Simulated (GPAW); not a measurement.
## CdPt in GPAW: convergence with plane-wave cutoff (eV)

Crystal: CdPt.

```
CELL_PARAMETERS angstrom
2.98546 0.00000 0.00000
0.00000 2.98546 0.00000
0.00000 0.00000 3.84605
ATOMIC_POSITIONS crystal
Pt 0.50000 0.50000 0.50000
Cd 0.00000 0.00000 0.00000
```

The cell comes from a database or a generator and needn't be the stable form of this composition.

```yaml
Program: GPAW 26.7.0
Task: convergence study
Functional: PBE
Potentials_or_basis: GPAW PAW data sets (gpaw-data 1.2.1)
Cutoff: 200 eV
Basis: pw
k_mesh: 7 × 7 × 5
Occupations: fermi-dirac, width 0.05 eV
Spin: no spin polarisation
```

These are the settings of the first run; the series varies plane-wave cutoff (eV), with any setting tied to it.

Hardware: 1 thread of Arm Neoverse V1, on a shared host.

```tsv
plane-wave cutoff (eV)	energy less the tightest run, at zero smearing (meV/atom)	pressure (GPa)	SCF cycles	CPU time (s)	peak memory (GiB)
200	986.72	-17.02	10	6.3	0.12
250	624.13	-4.81	10	7.1	0.13
300	384.52	-6.52	10	7.5	0.13
350	185.37	-4.38	10	10	0.13
400	67.59	-1.03	10	11	0.14
500	5.18	2.10	10	12	0.14
600	0.38	2.54	10	20	0.15
800	0.06	2.55	10	22	0.17
1000	0.00	2.55	10	36	0.2
```

Against the tightest run, the energy stays within 1 meV/atom from 600 on; the pressure stays within 0.1 GPa from 600 on. The tightest run that finished is the yardstick and may itself not be fully converged.

Spin-orbit coupling is left out, which matters for the levels of Pt.
